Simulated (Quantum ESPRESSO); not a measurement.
# Ge2W (I4/mmm) in Quantum ESPRESSO: single point with PBEsol

Aim: the single point of Ge2W with PBEsol.

All numbers are computed with Quantum ESPRESSO 7.5; they aren't measurements. Logs are shortened: lines on timing, memory, paths and dates and some standing lists are left out, and cuts for length are marked.

### 1 The undisturbed crystal

Symmetry: I4/mmm, No. 139, tetragonal system. The conventional cell has a = 3.320 Å, b = 3.320 Å, c = 8.192 Å, α = 90.00°, β = 90.00°, γ = 90.00°. W (site symmetry 4/mmm) has 10 Ge at 2.72 to 2.73 Å as nearest neighbours. Ge (site symmetry 4mm) has 5 Ge at 2.72 to 2.73 Å and 5 W at 2.72 to 2.73 Å as nearest neighbours.

### 2 Single point, PBEsol (atoms moved at random, drawn with an rms of 0.05 Å)

Contents of pw.in:

```
&CONTROL
  calculation = 'scf'
  prefix = 'pwscf'
  outdir = './tmp'
  pseudo_dir = './pseudo'
  tprnfor = .true.
  tstress = .true.
  disk_io = 'nowf'
/
&SYSTEM
  ibrav = 0
  nat = 3
  ntyp = 2
  ecutwfc = 56
  ecutrho = 448
  nbnd = 30
  occupations = 'smearing'
  smearing = 'fd'
  degauss = 0.00367493
/
&ELECTRONS
  conv_thr = 6d-10
  electron_maxstep = 120
  mixing_beta = 0.5
/
ATOMIC_SPECIES
W    183.8400 w_pbesol_v1.2.uspp.F.UPF
Ge    72.6300 ge_pbesol_v1.4.uspp.F.UPF
CELL_PARAMETERS angstrom
  -1.6600000000    1.6600000000    4.0960000000
   1.6600000000   -1.6600000000    4.0960000000
   1.6600000000    1.6600000000   -4.0960000000
ATOMIC_POSITIONS crystal
W      0.0097770000    0.0013750000    0.0170620000
Ge     0.6658800000    0.6596240000   -0.0018530000
Ge     0.3282720000    0.3322400000    0.0037200000
K_POINTS automatic
11 11 11 0 0 0
```

Potentials or basis: GBRV 1.5 PBEsol.

On the command line:

```bash
$ OMP_NUM_THREADS=1 mpirun -n 2 pw.x -nk 2 -in pw.in > pw.out
```

pw.out:

```text
This program is part of the open-source Quantum ESPRESSO suite
     for quantum simulation of materials; please cite
[... 10 lines left out ...]
     --------------------
     sticks:   dense  smooth     PW     G-vecs:    dense   smooth      PW
     Sum        2445    1229    383                48749    17217    3081

     Using Slab Decomposition

     bravais-lattice index     =            0
     lattice parameter (alat)  =       8.9215  a.u.
     unit-cell volume          =     304.6721 (a.u.)^3
     number of atoms/cell      =            3
     number of atomic types    =            2
     number of electrons       =        42.00
     number of Kohn-Sham states=           30
     kinetic-energy cutoff     =      56.0000  Ry
     charge density cutoff     =     448.0000  Ry
     scf convergence threshold =      6.0E-10
     mixing beta               =       0.5000
     number of iterations used =            8  plain     mixing
     Exchange-correlation= SLA  PW   PSX  PSC
                           (   1   4  10   8   0   0   0)

     celldm(1)=   8.921512  celldm(2)=   0.000000  celldm(3)=   0.000000
     celldm(4)=   0.000000  celldm(5)=   0.000000  celldm(6)=   0.000000

     crystal axes: (cart. coord. in units of alat)
               a(1) = (  -0.351616   0.351616   0.867602 )
               a(2) = (   0.351616  -0.351616   0.867602 )
               a(3) = (   0.351616   0.351616  -0.867602 )

     reciprocal axes: (cart. coord. in units 2 pi/alat)
               b(1) = (  0.000000  1.422006  0.576301 )
               b(2) = (  1.422006  0.000000  0.576301 )
               b(3) = (  1.422006  1.422006  0.000000 )

     PseudoPot. # 1 for W  read from file:
     w_pbesol_v1.2.uspp.F.UPF
     Pseudo is Ultrasoft + core correction, Zval = 14.0
     Generated by new atomic code, or converted to UPF format
     Using radial grid of  923 points,  8 beta functions with:
                l(1) =   0
                l(2) =   0
                l(3) =   0
                l(4) =   1
                l(5) =   1
                l(6) =   2
                l(7) =   2
                l(8) =   3
     Q(r) pseudized with  6 coefficients,  rinner =    1.350   1.350   1.350
                                                       1.350   1.350   1.350
                                                       1.350

     PseudoPot. # 2 for Ge read from file:
     ge_pbesol_v1.4.uspp.F.UPF
     Pseudo is Ultrasoft + core correction, Zval = 14.0
     Generated by new atomic code, or converted to UPF format
     Using radial grid of  873 points,  6 beta functions with:
                l(1) =   0
                l(2) =   0
                l(3) =   1
                l(4) =   1
                l(5) =   2
                l(6) =   2
     Q(r) pseudized with  8 coefficients,  rinner =    1.400   1.400   1.400
                                                       1.400   1.400

     atomic species   valence    mass     pseudopotential
     W                14.00   183.84000     W ( 1.00)
     Ge               14.00    72.63000     Ge( 1.00)

     No symmetry found

   Cartesian axes

     site n.     atom                  positions (alat units)
         1        W      tau(   1) = (   0.0030450   0.0089535  -0.0051275  )
         2        Ge     tau(   2) = (  -0.0028513   0.0015482   1.1516171  )
         3        Ge     tau(   3) = (   0.0027032  -0.0000872   0.5698338  )

     number of k points=   666  Fermi-Dirac smearing, width (Ry)=  0.0037

     Number of k-points >= 100: set verbosity='high' to print them.

     Dense  grid:    48749 G-vectors     FFT dimensions: (  64,  64,  64)

     Smooth grid:    17217 G-vectors     FFT dimensions: (  45,  45,  45)

     Initial potential from superposition of free atoms

     starting charge      41.8981, renormalised to      42.0000

     negative rho (up, down):  6.220E-02 0.000E+00
     Starting wfcs are   31 randomized atomic wfcs

     Self-consistent Calculation

     iteration #  1     ecut=    56.00 Ry     beta= 0.50
     Davidson diagonalization with overlap
     ethr =  1.00E-02,  avg # of iterations =  4.4

     Threshold (ethr) on eigenvalues was too large:
     Diagonalizing with lowered threshold

     Davidson diagonalization with overlap
     ethr =  1.47E-04,  avg # of iterations =  2.3

     negative rho (up, down):  6.494E-02 0.000E+00

     total energy              =    -585.42479294 Ry
     estimated scf accuracy    <       0.06137325 Ry

     iteration #  2     ecut=    56.00 Ry     beta= 0.50
     Davidson diagonalization with overlap
     ethr =  1.46E-04,  avg # of iterations =  2.0

     negative rho (up, down):  6.624E-02 0.000E+00

     total energy              =    -585.42933785 Ry
     estimated scf accuracy    <       0.01148001 Ry

     iteration #  3     ecut=    56.00 Ry     beta= 0.50
     Davidson diagonalization with overlap
     ethr =  2.73E-05,  avg # of iterations =  2.4

     negative rho (up, down):  6.717E-02 0.000E+00

     total energy              =    -585.43098285 Ry
     estimated scf accuracy    <       0.00825183 Ry

     iteration #  4     ecut=    56.00 Ry     beta= 0.50
     Davidson diagonalization with overlap
     ethr =  1.96E-05,  avg # of iterations =  1.6

     negative rho (up, down):  6.772E-02 0.000E+00

     total energy              =    -585.43230277 Ry
     estimated scf accuracy    <       0.00023135 Ry

     iteration #  5     ecut=    56.00 Ry     beta= 0.50
     Davidson diagonalization with overlap
     ethr =  5.51E-07,  avg # of iterations =  2.6

     negative rho (up, down):  6.773E-02 0.000E+00

     total energy              =    -585.43231740 Ry
     estimated scf accuracy    <       0.00000504 Ry

     iteration #  6     ecut=    56.00 Ry     beta= 0.50
     Davidson diagonalization with overlap
     ethr =  1.20E-08,  avg # of iterations =  4.0

     negative rho (up, down):  6.766E-02 0.000E+00

     total energy              =    -585.43231841 Ry
     estimated scf accuracy    <       0.00000045 Ry

     iteration #  7     ecut=    56.00 Ry     beta= 0.50
     Davidson diagonalization with overlap
     ethr =  1.07E-09,  avg # of iterations =  2.0

     negative rho (up, down):  6.764E-02 0.000E+00

     total energy              =    -585.43231847 Ry
     estimated scf accuracy    <       0.00000003 Ry

     iteration #  8     ecut=    56.00 Ry     beta= 0.50
     Davidson diagonalization with overlap
     ethr =  6.84E-11,  avg # of iterations =  4.0

     negative rho (up, down):  6.763E-02 0.000E+00

     total energy              =    -585.43231848 Ry
     estimated scf accuracy    <          2.8E-09 Ry

     iteration #  9     ecut=    56.00 Ry     beta= 0.50
     Davidson diagonalization with overlap
     ethr =  6.57E-12,  avg # of iterations =  2.0

     negative rho (up, down):  6.763E-02 0.000E+00

     End of self-consistent calculation

     Number of k-points >= 100: set verbosity='high' to print the bands.

     the Fermi energy is    17.5762 ev

!    total energy              =    -585.43231848 Ry
     estimated scf accuracy    <          1.3E-10 Ry
     smearing contrib. (-TS)   =      -0.00060405 Ry
     internal energy E=F+TS    =    -585.43171443 Ry

     The total energy is F=E-TS. E is the sum of the following terms:
     one-electron contribution =    -213.05994479 Ry
     hartree contribution      =     147.63455912 Ry
     xc contribution           =    -156.58458989 Ry
     ewald contribution        =    -363.42173887 Ry

     convergence has been achieved in   9 iterations

     negative rho (up, down):  6.763E-02 0.000E+00

     Forces acting on atoms (cartesian axes, Ry/au):

     atom    1 type  1   force =    -0.00427133   -0.01080466   -0.00336914
     atom    2 type  2   force =     0.00768008    0.00399652   -0.02712681
     atom    3 type  2   force =    -0.00340876    0.00680815    0.03049595

     Total force =     0.044104     Total SCF correction =     0.000014

     Computing stress (Cartesian axis) and pressure

     negative rho (up, down):  6.763E-02 0.000E+00
          total   stress  (Ry/bohr**3)                   (kbar)     P=      -21.96
  -0.00015018   0.00000477  -0.00000448          -22.09        0.70       -0.66
   0.00000477  -0.00015279   0.00000440            0.70      -22.48        0.65
  -0.00000448   0.00000440  -0.00014481           -0.66        0.65      -21.30

=------------------------------------------------------------------------------=
   JOB DONE.
=------------------------------------------------------------------------------=
```

Wall time 11 min (2 MPI ranks of Intel Xeon at 2.70GHz, shared host); peak memory 1.1 GiB.

Results:

- Free energy: -7965.2125 eV
- Pressure: -2.2 GPa
- Largest force: 0.808 eV/Å
- Band gap on the k mesh: none (metal or under the smearing width)

Forces in eV/Å, atoms in the order of the input:
```
W   -0.110 -0.278 -0.087
Ge   0.197  0.103 -0.697
Ge  -0.088  0.175  0.784
```

Caveat: the cell's inner coordinates are idealised or old, which leaves forces on the atoms. Spin-orbit coupling is left out, which matters for the levels of W.
